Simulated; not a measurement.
# CH₆BPSSi: single points with varied inputs, part 2 of 2

Gaussian basis; the settings change from run to run.

### Step 8. PBE-QIDH/ANO-RCC-VTZP

Set apart from the defaults: charge -1, multiplicity 2, density fitting with cc-pVTZ-jkfit, high accuracy.

File in.yaml:

```yaml
crystal:
  periodic: [false, false, false]
  atoms:
    - {symbol: P, position_ang: [-0.128152, 2.232317, 1.117523]}
    - {symbol: B, position_ang: [-0.029741, 0.666923, 0.041624]}
    - {symbol: C, position_ang: [0.044032, -0.835403, 0.550351]}
    - {symbol: Si, position_ang: [0.563448, -1.361433, -1.160666]}
    - {symbol: S, position_ang: [0.232280, 0.686503, -1.755024]}
    - {symbol: H, position_ang: [-1.195312, 1.826780, 1.956171]}
    - {symbol: H, position_ang: [-0.892557, 3.058476, 0.259447]}
    - {symbol: H, position_ang: [0.723002, -1.023040, 1.383974]}
    - {symbol: H, position_ang: [-0.946101, -1.207817, 0.831040]}
    - {symbol: H, position_ang: [-0.290925, -2.337678, -1.887740]}
    - {symbol: H, position_ang: [1.985427, -1.762728, -1.316201]}
basis:
  gaussian: {orbitals: ANO-RCC-VTZP, fitting: {mean_field: cc-pVTZ-jkfit}}
total_charge: -1
magnetization: {spin_polarized: true, initial_magnetization: 1}
hamiltonian: {xc: {name: PBE-QIDH}}
accuracy: high
output: {forces: true}
```

Command:

```sh
dft run in.yaml --threads 4 --pin off --events-out ev --progress --plain --max-ram 10444MiB
```

The log of the run:

```text
Functional definition: PBE-QIDH
  name "PBE-QIDH"
  cite "Brémond, Sancho-García, Pérez-Jiménez & Adamo, J. Chem. Phys. 141, 031101 (2014) doi:10.1063/1.4890314"
  cite "Perdew, Burke & Ernzerhof, Phys. Rev. Lett. 77, 3865 (1996) doi:10.1103/PhysRevLett.77.3865"
  parameter a = 3^(-1/3)
  parameter c = 1/3
  exchange = (1 - a)*pbe_x + a*exact_x
  correlation = (1 - c)*pbe_c + c*(mp2_os + mp2_ss)
701 factors; integrals over basis functions are off by at most 4.5e-1 eV
mean field evaluation 1: about -29854.6723 eV, gradient 1.8e1 eV
mean field evaluation 2: about -29854.6713 eV, gradient 1.8e1 eV
mean field evaluation 4: about -29856.7687 eV, gradient 2.6e0 eV
mean field evaluation 8: about -29856.9348 eV, gradient 6.0e-1 eV
mean field evaluation 16: about -29857.0293 eV, gradient 2.4e-2 eV
mean field evaluation 32: about -29857.0293 eV, gradient 1.0e-6 eV
mean field -29857.02930307 eV, -1097.2255890663 hartree, gradient 6.0e-8 eV, S^2 0.762380; 4 other end points of the search recorded, 0 dependent functions left out
17 core orbitals not correlated: weight in the atoms' cores, before any rotation towards them, 1.000 or more for the frozen orbitals, at most 0.000 for the correlated occupied ones
reference -29857.02930514 eV, -1097.2255891426 hartree; 15, 14 occupied and 214, 215 virtual orbitals, 701 factors
second order -23.07479847 eV of doubles, -0.00000000 eV of singles
the calculation of the forces begins
Total energy: -29864.72090463 eV, -1097.5082502103 hartree
Relativity: scalar
Atom 0 at    -0.128152     2.232317     1.117523 Å, force     0.399278    -0.150223    -0.021200 eV/Å
Atom 1 at    -0.029741     0.666923     0.041624 Å, force     0.387077     0.145426     1.012158 eV/Å
Atom 2 at     0.044032    -0.835403     0.550351 Å, force    -0.148345    -0.362047     0.326787 eV/Å
Atom 3 at     0.563448    -1.361433    -1.160666 Å, force    -0.202585     1.385704     0.370541 eV/Å
Atom 4 at     0.232280     0.686503    -1.755024 Å, force     0.158765    -0.380348    -1.807406 eV/Å
Atom 5 at    -1.195312     1.826780     1.956171 Å, force    -0.322836     0.123742     0.148307 eV/Å
Atom 6 at    -0.892557     3.058476     0.259447 Å, force    -0.242250     0.136789    -0.003266 eV/Å
Atom 7 at     0.723002    -1.023040     1.383974 Å, force     0.015562    -0.217031    -0.090924 eV/Å
Atom 8 at    -0.946101    -1.207817     0.831040 Å, force    -0.159100    -0.327893     0.154182 eV/Å
Atom 9 at    -0.290925    -2.337678    -1.887740 Å, force     0.087531    -0.166975    -0.052073 eV/Å
Atom 10 at     1.985427    -1.762728    -1.316201 Å, force     0.026903    -0.187144    -0.037107 eV/Å
Dipole moment:     0.055533    -0.587042    -0.105161 e Å
```

It took 58 s on 4 threads of Intel Xeon Platinum 8375C at 2.90GHz, shared host; peak memory 1.2 GiB.

Largest force 1.854 eV/Å, ⟨S²⟩ 0.762.

### Step 9. B97M-V/pcseg-2

Set apart from the defaults: relativity set to none, the search for lower states set to off.

Edit in.yaml of step 8 so:

```diff
@@ -15,7 +15,5 @@
 basis:
-  gaussian: {orbitals: ANO-RCC-VTZP, fitting: {mean_field: cc-pVTZ-jkfit}}
-total_charge: -1
-magnetization: {spin_polarized: true, initial_magnetization: 1}
-hamiltonian: {xc: {name: PBE-QIDH}}
-accuracy: high
+  gaussian: {orbitals: pcseg-2}
+hamiltonian: {xc: {name: B97M-V}, pseudopotentials: {relativity: none}}
+scf: {lower_state_search: off}
 output: {forces: true}
```

The command is unchanged.

The log of the run:

```text
Functional definition: B97M-V
  name "B97M-V"
  cite "Mardirossian & Head-Gordon, J. Chem. Phys. 142, 074111 (2015) doi:10.1063/1.4907719"
  cite "Becke, J. Chem. Phys. 107, 8554 (1997) doi:10.1063/1.475007"
  cite "Vydrov & Van Voorhis, J. Chem. Phys. 133, 244103 (2010) doi:10.1063/1.3521275"
  # Of w^i u^j: cxij and so on, Table III.
  parameter cx00 = 1.000
  parameter cx01 = 1.308
  parameter cx02 = 1.901
  parameter cx10 = 0.416
  parameter cx11 = 3.070
  parameter css00 = 1.000
  parameter css02 = -1.855
  parameter css10 = -5.668
  parameter css32 = -20.497
  parameter css42 = -20.364
  parameter cos00 = 1.000
  parameter cos01 = 1.573
  parameter cos03 = -6.298
  parameter cos10 = 2.535
  parameter cos32 = -6.427
  parameter b = 6.0
  parameter c = 0.01
  gx(w, u) = cx00 + cx01*u + cx02*u^2 + (cx10 + cx11*u)*w
  gss(w, u) = css00 + css02*u^2 + css10*w + (css32*w^3 + css42*w^4)*u^2
  gos(w, u) = cos00 + cos01*u + cos03*u^3 + cos10*w + cos32*w^3*u^2
  exchange = spin_sum(e_x_unif_s*gx(b97_w, b97_u_x))
  correlation = spin_sum(e_c_pw_mod_same_spin*gss(b97_w, b97_u_same))
      + integral(e_c_pw_mod_opposite_spin*gos(b97_w_opposite, b97_u_opposite)) + vv10(b, c)
these checks for a lower state are left out or cut short: stability, starts, cluster_reference, orbital_swaps, neighbouring_geometries, increment
1422 factors; their error is unknown
mean field evaluation 1: about -29799.1193 eV, gradient 6.3e1 eV
mean field evaluation 2: about -29773.7783 eV, gradient 1.1e2 eV
mean field evaluation 4: about -29808.9328 eV, gradient 1.0e1 eV
mean field evaluation 8: about -29809.2063 eV, gradient 2.8e-1 eV
mean field evaluation 16: about -29809.1341 eV, gradient 1.5e-3 eV
mean field -29809.13412363 eV, -1095.4654736866 hartree, gradient 7.6e-6 eV, S^2 0.000000; 0 other end points of the search recorded, 0 dependent functions left out
the calculation of the forces begins
reference -29809.13420677 eV, -1095.4654767418 hartree; 31, 31 occupied and 215, 215 virtual orbitals, 1422 factors
Total energy: -29809.13420677 eV, -1095.4654767418 hartree
Atom 0 at    -0.128152     2.232317     1.117523 Å, force     0.010162    -0.020490    -0.008000 eV/Å
Atom 1 at    -0.029741     0.666923     0.041624 Å, force     0.003667    -0.128317    -0.009736 eV/Å
Atom 2 at     0.044032    -0.835403     0.550351 Å, force    -0.012266    -0.045173     0.058079 eV/Å
Atom 3 at     0.563448    -1.361433    -1.160666 Å, force    -0.036149     0.160133     0.050126 eV/Å
Atom 4 at     0.232280     0.686503    -1.755024 Å, force     0.017678    -0.100346     0.024408 eV/Å
Atom 5 at    -1.195312     1.826780     1.956171 Å, force     0.000587     0.002333    -0.007964 eV/Å
Atom 6 at    -0.892557     3.058476     0.259447 Å, force     0.000105    -0.010102     0.008036 eV/Å
Atom 7 at     0.723002    -1.023040     1.383974 Å, force    -0.153110     0.025325    -0.144553 eV/Å
Atom 8 at    -0.946101    -1.207817     0.831040 Å, force     0.199208     0.066216    -0.030243 eV/Å
Atom 9 at    -0.290925    -2.337678    -1.887740 Å, force     0.063414     0.045252     0.048084 eV/Å
Atom 10 at     1.985427    -1.762728    -1.316201 Å, force    -0.093295     0.005170     0.011764 eV/Å
Dipole moment:    -0.129317    -0.294437     0.161967 e Å
Checks for a lower state left out: stability, starts, cluster_reference, orbital_swaps, neighbouring_geometries, increment
```

Wall time 4.8 s (4 threads of Intel Xeon Platinum 8375C at 2.90GHz, shared host); peak memory 0.39 GiB.

Largest force 0.212 eV/Å, dipole 1.73 D.

### Step 10. B97M-V/STO-3G

Options: multiplicity 3.

Edit in.yaml of step 9 so:

```diff
@@ -15,5 +15,5 @@
 basis:
-  gaussian: {orbitals: pcseg-2}
-hamiltonian: {xc: {name: B97M-V}, pseudopotentials: {relativity: none}}
-scf: {lower_state_search: off}
+  gaussian: {orbitals: STO-3G}
+magnetization: {spin_polarized: true, initial_magnetization: 2}
+hamiltonian: {xc: {name: B97M-V}}
 output: {forces: true}
```

Same command.

The log of the run:

```text
Functional definition: B97M-V
  name "B97M-V"
  cite "Mardirossian & Head-Gordon, J. Chem. Phys. 142, 074111 (2015) doi:10.1063/1.4907719"
  cite "Becke, J. Chem. Phys. 107, 8554 (1997) doi:10.1063/1.475007"
  cite "Vydrov & Van Voorhis, J. Chem. Phys. 133, 244103 (2010) doi:10.1063/1.3521275"
  # Of w^i u^j: cxij and so on, Table III.
  parameter cx00 = 1.000
  parameter cx01 = 1.308
  parameter cx02 = 1.901
  parameter cx10 = 0.416
  parameter cx11 = 3.070
  parameter css00 = 1.000
  parameter css02 = -1.855
  parameter css10 = -5.668
  parameter css32 = -20.497
  parameter css42 = -20.364
  parameter cos00 = 1.000
  parameter cos01 = 1.573
  parameter cos03 = -6.298
  parameter cos10 = 2.535
  parameter cos32 = -6.427
  parameter b = 6.0
  parameter c = 0.01
  gx(w, u) = cx00 + cx01*u + cx02*u^2 + (cx10 + cx11*u)*w
  gss(w, u) = css00 + css02*u^2 + css10*w + (css32*w^3 + css42*w^4)*u^2
  gos(w, u) = cos00 + cos01*u + cos03*u^3 + cos10*w + cos32*w^3*u^2
  exchange = spin_sum(e_x_unif_s*gx(b97_w, b97_u_x))
  correlation = spin_sum(e_c_pw_mod_same_spin*gss(b97_w, b97_u_same))
      + integral(e_c_pw_mod_opposite_spin*gos(b97_w_opposite, b97_u_opposite)) + vv10(b, c)
514 factors; integrals over basis functions are off by at most 8.2e-5 eV
mean field evaluation 1: about -29467.1439 eV, gradient 1.9e1 eV
mean field evaluation 2: about -29462.8536 eV, gradient 2.6e1 eV
mean field evaluation 4: about -29468.3731 eV, gradient 1.0e1 eV
mean field evaluation 8: about -29469.9676 eV, gradient 5.9e-1 eV
mean field evaluation 16: about -29469.9034 eV, gradient 5.6e-4 eV
mean field evaluation 32: about -29467.3668 eV, gradient 4.1e0 eV
mean field -29469.90340034 eV, -1082.9989745444 hartree, gradient 6.9e-5 eV, S^2 2.004157; 6 other end points of the search recorded, 0 dependent functions left out
the calculation of the forces begins
reference -29469.90343926 eV, -1082.9989759746 hartree; 32, 30 occupied and 11, 13 virtual orbitals, 514 factors
Total energy: -29469.90343926 eV, -1082.9989759746 hartree
Atom 0 at    -0.128152     2.232317     1.117523 Å, force    -0.445589    -0.894058    -0.678754 eV/Å
Atom 1 at    -0.029741     0.666923     0.041624 Å, force     0.480899     0.250835     2.204182 eV/Å
Atom 2 at     0.044032    -0.835403     0.550351 Å, force    -0.243855     0.859955     0.172940 eV/Å
Atom 3 at     0.563448    -1.361433    -1.160666 Å, force    -0.233403    -0.894893    -0.292136 eV/Å
Atom 4 at     0.232280     0.686503    -1.755024 Å, force     0.675124     0.061220    -2.481593 eV/Å
Atom 5 at    -1.195312     1.826780     1.956171 Å, force    -0.095947     0.415825     0.330729 eV/Å
Atom 6 at    -0.892557     3.058476     0.259447 Å, force    -0.128311     0.320720     0.190482 eV/Å
Atom 7 at     0.723002    -1.023040     1.383974 Å, force     0.221873    -0.512697     0.011403 eV/Å
Atom 8 at    -0.946101    -1.207817     0.831040 Å, force    -0.046366    -0.507296     0.245827 eV/Å
Atom 9 at    -0.290925    -2.337678    -1.887740 Å, force     0.542268     0.519685     0.278339 eV/Å
Atom 10 at     1.985427    -1.762728    -1.316201 Å, force    -0.726693     0.380703     0.018582 eV/Å
Dipole moment:     0.060682     0.032682    -0.076928 e Å
```

Run time: 6 s. Hardware: 4 threads of Intel Xeon Platinum 8375C at 2.90GHz, shared host; peak memory 0.33 GiB.

Largest force 2.573 eV/Å, dipole 0.50 D, ⟨S²⟩ 2.004.

### Step 11. The runs in one table

| level | charge | multiplicity | geometry | functions | energy (eV) | time |
| --- | --- | --- | --- | --- | --- | --- |
| PBE/aug-pcseg-2 | 0 | 1 | shaken | 380 | -29800.427 | 3.8 s |
| PBE/aug-cc-pVDZ | 0 | 1 | relaxed | 181 | -29798.976 | 4.1 s |
| PBE0-DH/6-31G* | 1 | 2 | shaken, point charge | 99 | -29786.239 | 7 s |
| PBE-QIDH/def2-mTZVP | 1 | 2 | relaxed | 122 | -29783.689 | 9 s |
| BLYP/ANO-RCC-VTZP | 0 | 1 | shaken | 246 | -29878.107 | 2.6 min |
| wB97/def2-TZVPP | 0 | 1 | relaxed | 272 | -29814.903 | 7 s |
| PBE-QIDH/ANO-RCC-VTZP | -1 | 2 | relaxed | 246 | -29864.721 | 58 s |
| B97M-V/pcseg-2 | 0 | 1 | relaxed | 246 | -29809.134 | 4.8 s |
| B97M-V/STO-3G | 0 | 3 | relaxed | 43 | -29469.903 | 6 s |

### Step 12. Results

What follows sums up all 2 parts.

| quantity | value |
| --- | --- |
| runs | 9 |
| quickest | PBE/aug-pcseg-2, 3.8 s |
| slowest | BLYP/ANO-RCC-VTZP, 2.6 min |
| spread of total energies, same state and geometry | 15.9 eV |
| dipole, same state and geometry | 1.73 to 1.90 D |

**Reading.** BLYP/ANO-RCC-VTZP took 40 times as long as PBE/aug-pcseg-2. The jobs differ in tasks and options as well as level. The totals spread over 16 eV; they can't be compared across methods or bases. At the PBE0-D4/def2-TZVP geometry and in the same state, the sound runs without point charges leave forces up to 0.26 eV/Å (wB97/def2-TZVPP), against 16.2 eV/Å where the atoms were moved.
